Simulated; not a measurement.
# KTaO3: the dielectric function from several functionals

How does KTaO3 absorb light if electrons and holes don't interact? Plan: HSE06 for the gap; optics with PBE on 6×6×6; optics with r2SCAN on 6×6×6; optics with PBE and scissors to the HSE06 gap on 6×6×6; optics with PBE with spin-orbit coupling on 4×4×4.

Computed with the unnamed code (plane waves, PAW; no local fields, no excitons, unless a step's input says otherwise).

## (1) The system as given

Symmetry: Pm-3m, No. 221, cubic system. The conventional cell has a = 3.990 Å, b = 3.990 Å, c = 3.990 Å, α = 90.00°, β = 90.00°, γ = 90.00°. K (site symmetry m-3m) is surrounded by 12 O at 2.82 Å. Ta (site symmetry m-3m) is surrounded by 6 O at 2.00 Å. O (site symmetry 4/mmm) has 2 Ta at 2.00 Å and 4 K at 2.82 Å as nearest neighbours.

Structure file:

```
K Ta O
1.0
     3.99013    0.00000    0.00000
     0.00000    3.99013    0.00000
     0.00000    0.00000    3.99013
K Ta O
1 1 3
Direct
  0.50000 0.50000 0.50000
  0.00000 0.00000 0.00000
  0.50000 0.00000 0.00000
  0.00000 0.50000 0.00000
  0.00000 0.00000 0.50000
```

The cell was relaxed beforehand with r2SCAN; those runs aren't shown. Spin-orbit coupling, which matters for Ta, is in the runs so named alone.

## (2) The gap to aim at

input.yaml

```yaml
crystal:
  lattice:
    - [3.990130971, 0.0, 0.0]
    - [0.0, 3.990130971, 0.0]
    - [0.0, 0.0, 3.990130971]
  atoms:
    - { symbol: K, position: [0.5, 0.5, 0.5] }
    - { symbol: Ta, position: [0.0, 0.0, 0.0] }
    - { symbol: O, position: [0.5, 0.0, 0.0] }
    - { symbol: O, position: [0.0, 0.5, 0.0] }
    - { symbol: O, position: [0.0, 0.0, 0.5] }
kpoints:
  mp_grid: { grid: [4, 4, 4] }
  band_path:
    path: [[0.0, 0.0, 0.0], [0.0, 0.5, 0.0], [0.5, 0.5, 0.0], [0.5, 0.5, 0.5]]
    npoints: 1
hamiltonian:
  xc: hse06
scf:
  occupations: { method: fixed }
  n_extra_bands: 5
output:
  forces: true
  stress: true
  eigenvalues: true
```

On the command line:

```
dft run input.yaml --threads 4 --pin off --max-ram 5529MiB --backend cpu --events-out ev --progress --plain --runs-dir out
```

The program printed:

```text
Warning: output.stress: scf.convergence.dr2_threshold = 1e-7 eV (the SCF's general default) is looser than the 5e-10 eV advised for a printed stress (1e-10 eV for each atom of the cell: 5). What an SCF threshold leaves in a stress goes as its square root, and in the free energy as the threshold itself, and one threshold admits the most on a small cell: of the crystals measured, under no hybrid functional and no lock of the moments, on runs that ended without the residual-converged pass, on stresses that held no estimate of that error, the worst erred by over 100 MPa in a component at 1e-7 eV an atom and by under 5 at 1e-10. Set scf.convergence.dr2_threshold to 5e-10 eV or tighter. The threshold is an SCF's pass mark: one that does not reach it within its budget of iterations ends unconverged, or closes short of it on a stop that the run arms, and scf.convergence.dr2_threshold's page says what that costs each kind of run
Warning: output.stress: scf.exx.energy_threshold = 1e-6 eV is looser than the 5e-8 eV advised for a stress under a hybrid functional (1e-8 eV for each atom of the cell: 5). Every SCF of the exchange loop can meet its threshold on dr2 while the loop round them stops early: no threshold on dr2 bounds what that leaves in the stress. Set scf.exx.energy_threshold to 5e-8 eV or tighter. The threshold is the loop's pass mark: a loop that does not reach it within its budget of cycles ends unconverged, and scf.exx.energy_threshold's page has the law
Warning: RAYON_NUM_THREADS=4 ignored (pool sized by the plan → 4); use --threads N
scf.n_extra_bands = 5 over 20 filled bands (N_el = 40.0): the run solves 25 bands
Engine: dft, x86_64-unknown-linux-gnu
Pseudopotentials: kind: paw
Pseudopotential: K, paw, valence charge 9, recommended cutoff 420 eV (normal), K.paw
Pseudopotential: Ta, paw, valence charge 13, recommended cutoff 420 eV (normal), Ta.paw
Pseudopotential: O, paw, valence charge 6, recommended cutoff 420 eV (normal), O.paw
Functional definition: HSE06
  parameter a = 0.25
  parameter omega = 0.11/bohr
  exchange = pbe_x - a*pbe_x_sr(omega) + a*exact_x_sr(omega)
  correlation = pbe_c
davidson cushion auto → on  (no smearing: the cushion is to keep the highest requested band from converging to the state above it; pin scf.eigensolver.cushion to override)
Crystal: 5 atoms, lattice volume = 63.527 Å³
Basis set: ecut = 420 eV, 1237 PW (Γ), exchange–correlation on 54×54×54 points (8 copies of the dense FFT grid, shifted against one another)
Bands: 25, of which v1, the nominal top of the filled ones, is band 20 counted from 1 (19 counted from 0)
Symmetry: 48 space group operations
Space group: Pm-3m (ITA 221), of the structure as read, at distance tolerance 4.0e-5 Å
k-points: 10 of 64
Non-local potential: K, projectors of the file, l = 0: 3, l = 1: 2, l = 2: 2
Non-local potential: Ta, projectors of the file, l = 0: 3, l = 1: 2, l = 2: 2, l = 3: 1
Non-local potential: O, projectors of the file, l = 0: 2, l = 1: 2, l = 2: 1
PAW form: soft (Blöchl's): semilocal exchange-correlation on the pseudo side does not see the compensation charge
PAW frozen core: K, regenerated for the run's functional, and the local potential with it (the file was generated under x = pbe(κ = 0.804, μ = 0.2195149727645171), c = pbe(β = 0.06672455060314922))
PAW frozen core: Ta, regenerated for the run's functional, and the local potential with it (the file was generated under x = pbe(κ = 0.804, μ = 0.2195149727645171), c = pbe(β = 0.06672455060314922))
PAW frozen core: O, regenerated for the run's functional, and the local potential with it (the file was generated under x = pbe(κ = 0.804, μ = 0.2195149727645171), c = pbe(β = 0.06672455060314922))
PAW one-centre angular grid: K, 110 points (default); XC on 64 Gauss nodes
PAW one-centre angular grid: Ta, 590 points (default); XC on 64 Gauss nodes
PAW one-centre angular grid: O, 110 points (default); XC on 96 Gauss nodes
Initial density: superposition of atomic densities (neutral atoms: chi_scale 0, normalization atom), corrected by the library's trained network
Initial wavefunctions: pseudopotential atomic-orbital guess
Functional: x = pbe(κ = 0.804, μ = 0.2195149727645171), c = pbe(β = 0.06672455060314922), warm-up for x = pbe(κ = 0.804, μ = 0.2195149727645171) + 0.25 (exact − pbe) at short range (hse, ω = 0.20786987370883472 Å⁻¹), c = pbe(β = 0.06672455060314922); HSE06 as pw.x's `hse` composes it (authors' and Libxc's form: `xc: wpbeh`)
SCF iter   1: F=—  HF=-13178.180791 eV  |F-HF|=—  |Δ(HF+E_count)|=         —  Δρ=3.91e-3  dr2=1.33e-2  ethr=1.77e-3  ⟨swp⟩=8.4  Hψ=1136  notcnv=0
preconditioner: auto → none  [insulator: Δε(μ)=2.332 eV  Ē_g=13.339 eV  n_scr=18 (ndim 8)  ℏωp=25.5 eV  f_vac=0.012]
SCF iter   2: F=—  HF=-13178.179756 eV  |F-HF|=—  |Δ(HF+E_count)|=   1.04e-3  Δρ=3.77e-3  dr2=8.15e-3  ethr=3.33e-5  ⟨swp⟩=5.2  Hψ=806  notcnv=0  defer=3
iter 3 solved again at ethr=2.25e-7 eV; its pass at ethr=2.04e-5 eV (dr2=9.00e-5 eV) is discarded
SCF iter   3: F=-13178.177951 eV  HF=-13178.177917 eV  |F-HF|=3.42e-5  |Δ(HF+E_count)|=   1.84e-3  Δρ=5.35e-4  dr2=9.91e-5  ethr=2.25e-7  ⟨swp⟩=4.7  Hψ=1344  notcnv=0  defer=1
SCF 1 stopped early in 3 iterations: F = -13178.177951 eV  dr2 = 9.91e-5
Initial density: handed on by an earlier stage of this run
Initial wavefunctions: those handed on with the density
Functional: x = pbe(κ = 0.804, μ = 0.2195149727645171) + 0.25 (exact − pbe) at short range (hse, ω = 0.20786987370883472 Å⁻¹), c = pbe(β = 0.06672455060314922); HSE06 as pw.x's `hse` composes it (authors' and Libxc's form: `xc: wpbeh`)
Exchange kernel: α = 0.2500, screened, ω = 0.2079 Å⁻¹, Wigner–Seitz truncation, v(0) = 1034.5877 eV·Å³, q-mesh 4×4×4, nearest image of the exchange supercell L = 15.96 Å, pair-density grid 20×20×20, without the augmentation charges, whose exchange is taken in its separable form by FFT convolution over the k-point mesh (sized by the pseudopotential files, 27×27×27 at the most), smooth part of the exact exchange by density-matrix convolution
Frozen-core exchange: fock
SCF iter   1: F=—  HF=-13179.138725 eV  |F-HF|=—  |Δ(HF+E_count)|=         —  Δρ=1.30e-2  dr2=1.77e-1  ethr=2.48e-6  ⟨swp⟩=7.2  Hψ=1275  notcnv=0
preconditioner: auto → none  [insulator: Δε(μ)=3.928 eV  Ē_g=15.645 eV  n_scr=18 (ndim 8)  ℏωp=25.5 eV  f_vac=0.012]
SCF iter   2: F=—  HF=-13179.093357 eV  |F-HF|=—  |Δ(HF+E_count)|=   4.54e-2  Δρ=1.04e-2  dr2=5.67e-2  ethr=2.48e-6  ⟨swp⟩=6.1  Hψ=1116  notcnv=0
SCF iter   3: F=—  HF=-13179.081627 eV  |F-HF|=—  |Δ(HF+E_count)|=   1.17e-2  Δρ=2.45e-3  dr2=4.60e-3  ethr=2.48e-6  ⟨swp⟩=4.7  Hψ=936  notcnv=0
SCF iter   4: F=—  HF=-13179.097516 eV  |F-HF|=—  |Δ(HF+E_count)|=   1.59e-2  Δρ=1.87e-3  dr2=2.58e-3  ethr=2.48e-6  ⟨swp⟩=4.5  Hψ=820  notcnv=0
SCF iter   5: F=—  HF=-13179.096784 eV  |F-HF|=—  |Δ(HF+E_count)|=   7.33e-4  Δρ=4.75e-4  dr2=8.40e-5  ethr=2.48e-6  ⟨swp⟩=3.4  Hψ=649  notcnv=0
SCF iter   6: F=-13179.096939 eV  HF=-13179.096928 eV  |F-HF|=1.12e-5  |Δ(HF+E_count)|=   1.44e-4  Δρ=1.44e-4  dr2=9.11e-6  ethr=1.68e-7  ⟨swp⟩=4.5  Hψ=755  notcnv=0  defer=1
SCF 2 stopped early in 6 iterations: F = -13179.096939 eV  dr2 = 9.11e-6
hybrid outer 1: dexx = +1.783e-2 eV, tail = 4.87e-5 eV
Exchange kernel: α = 0.2500, screened, ω = 0.2079 Å⁻¹, Wigner–Seitz truncation, v(0) = 1034.5877 eV·Å³, q-mesh 4×4×4, nearest image of the exchange supercell L = 15.96 Å, pair-density grid 20×20×20, without the augmentation charges, whose exchange is taken in its separable form by FFT convolution over the k-point mesh (sized by the pseudopotential files, 27×27×27 at the most), smooth part of the exact exchange by density-matrix convolution
Frozen-core exchange: fock
SCF iter   1: F=—  HF=-13179.096511 eV  |F-HF|=—  |Δ(HF+E_count)|=         —  Δρ=4.17e-5  dr2=6.70e-7  ethr=6.08e-7  ⟨swp⟩=3.9  Hψ=598  notcnv=0
preconditioner: auto → none  [insulator: Δε(μ)=3.565 eV  Ē_g=15.416 eV  n_scr=18 (ndim 8)  ℏωp=25.5 eV  f_vac=0.012]
SCF iter   2: F=—  HF=-13179.096513 eV  |F-HF|=—  |Δ(HF+E_count)|=   1.71e-6  Δρ=3.10e-5  dr2=4.10e-7  ethr=1.19e-9  ⟨swp⟩=5.1  Hψ=942  notcnv=0  defer=5
SCF iter   3: F=—  HF=-13179.096513 eV  |F-HF|=—  |Δ(HF+E_count)|=   1.15e-7  Δρ=1.03e-5  dr2=1.79e-8  ethr=9.77e-10  ⟨swp⟩=3.1  Hψ=614  notcnv=0
SCF iter   4: F=-13179.096513 eV  HF=-13179.096513 eV  |F-HF|=3.15e-10  |Δ(HF+E_count)|=   1.84e-9  Δρ=7.22e-7  dr2=3.22e-9  ethr=3.76e-11  ⟨swp⟩=3.2  Hψ=636  notcnv=0
SCF 3 converged in 4 iterations: F = -13179.096513 eV  dr2 = 3.22e-9
  Residual-converged pass: ⟨swp⟩=3.0  Hψ=554  notcnv=0  max |occ|·‖R‖ = 2.4e-6 eV (tolerance 2.4e-6 eV)  dr2=3.26e-9  dr2_onsite=2.64e-11  max |Δocc| = 0.0e0
hybrid outer 2: dexx = +1.324e-6 eV, tail = 2.26e-8 eV, Δε = 3.28e-3 eV (about 8.20e-5 eV left of the loop's levels)
NSCF: frozen V_eff on 4 k-points
hybrid SCF converged: 2 outer / 10 inner (+3 warm-up), last move |dexx| = 1.32e-6 eV, tail = 2.26e-8 eV
Stability not checked: this state was not tested for a lower state beside it, because the functional holds exact exchange (a hybrid, or Hartree-Fock), whose exchange loop this test does not read (fock_operator; see scf.lower_state_search)
Free energy (F): -13179.096513 eV
Frozen-core exchange: fock
Harris-Foulkes:  -13179.096513 eV  (|F-HF|=3.15e-10)
Internal energy: -13179.096513 eV  (E = F + TS)
E sigma→0 (E₀):  -13179.096513 eV
Fermi energy:    7.685852 eV
--- Per-component energies (eV) ---
  E_band       = -333.366062
  E_kinetic    = 1146.716240
  E_local      = -2216.062457  (includes V_loc(G=0)·N_el)
  E_nonlocal   = 168.698481
  E_hartree    = 774.500915
  E_xc         = -460.300321
  E_vxc        = -518.147266  (∫ρ·V_xc dr)
  E_exx        = -118.621122  (= α·E_x^exact, valence–valence)
  E_paw        = -9650.418789  (= ΣΔE_a)
  E_vpaw       = -226.337737  (= ΣTr[D̂ρ^β])
  E_aug_tail   = 0.007372  (compensation charges beyond the density's cutoff)
  E_ewald      = -2820.042741
  E_core_change = -3.574093  (= ΣΔE_core)
  E_smearing   = -0.000000  (= −TS)
  E_closure    = 0.000002  (closes the sum)
  Σ components = -13179.096513   (vs F -13179.096513, Δ=0.00e0)
--- Forces (eV/Å), atoms counted from 1 ---
  atom   1  K      0.00000000    -0.00000000    -0.00000000
  atom   2  Ta    -0.00000000     0.00000000     0.00000000
  atom   3  O      0.00000000    -0.00000000     0.00000000
  atom   4  O      0.00000000     0.00000000    -0.00000000
  atom   5  O      0.00000000     0.00000000     0.00000000
  max |Σ_I F_I| component: 3.67e-29 eV/Å
--- Stress (GPa, compression-positive) ---
       -0.585254       0.000000       0.000000
        0.000000      -0.585254       0.000000
       -0.000000       0.000000      -0.585254
  P = ⅓ Tr σ = -0.5853 GPa (-5.853 kbar)
--- Band table (eV; the first three rows and the last of 10) ---
  k-point 0: bands = ["-63.0500", "-28.1418", "-28.1418", "-28.1418", "-21.5126", "-11.4858", "-10.7632", "-10.7632", "-3.7233", "-3.7233", "-3.7233", "5.0352", "5.0352", "5.0352", "6.5572", "6.5572", "6.5572", "7.0311", "7.0311", "7.0311", "11.2510", "11.2510", "11.2510", "15.9667", "15.9906"]
  k-point 1: bands = ["-63.0498", "-28.1960", "-28.1382", "-28.1382", "-21.4976", "-11.3762", "-10.7512", "-10.3524", "-3.7004", "-3.7004", "-3.6466", "3.5020", "4.9896", "4.9896", "5.8175", "5.8175", "5.9173", "6.3157", "6.8588", "6.8588", "11.3318", "12.8070", "12.8070", "16.0112", "16.8222"]
  k-point 2: bands = ["-63.0495", "-28.2494", "-28.1348", "-28.1348", "-21.4826", "-11.3713", "-10.7390", "-9.7419", "-3.6774", "-3.6774", "-3.5681", "1.8039", "5.0082", "5.0082", "5.1636", "5.1636", "5.4134", "6.0906", "6.7867", "6.7867", "11.4161", "14.2969", "14.2969", "16.0267", "17.8955"]
  k-point 9: bands = ["-63.0483", "-28.2341", "-28.2341", "-28.2341", "-21.4517", "-9.7182", "-9.7182", "-9.7182", "-4.0016", "-4.0016", "-4.0016", "1.7234", "1.8547", "1.8547", "3.5100", "3.5100", "3.5100", "7.6859", "7.6859", "7.6859", "15.9387", "15.9387", "15.9387", "18.4209", "18.4209"]
```

Run time: 24 s. Hardware: 4 threads of Intel Xeon Platinum 8488C (Sapphire Rapids), shared host; peak memory 1.1 GiB.

HSE06 puts the least direct gap over the mesh and the named points at 4.220 eV, and the least gap at 3.565 eV.

(Continued in part 2 of 4.)
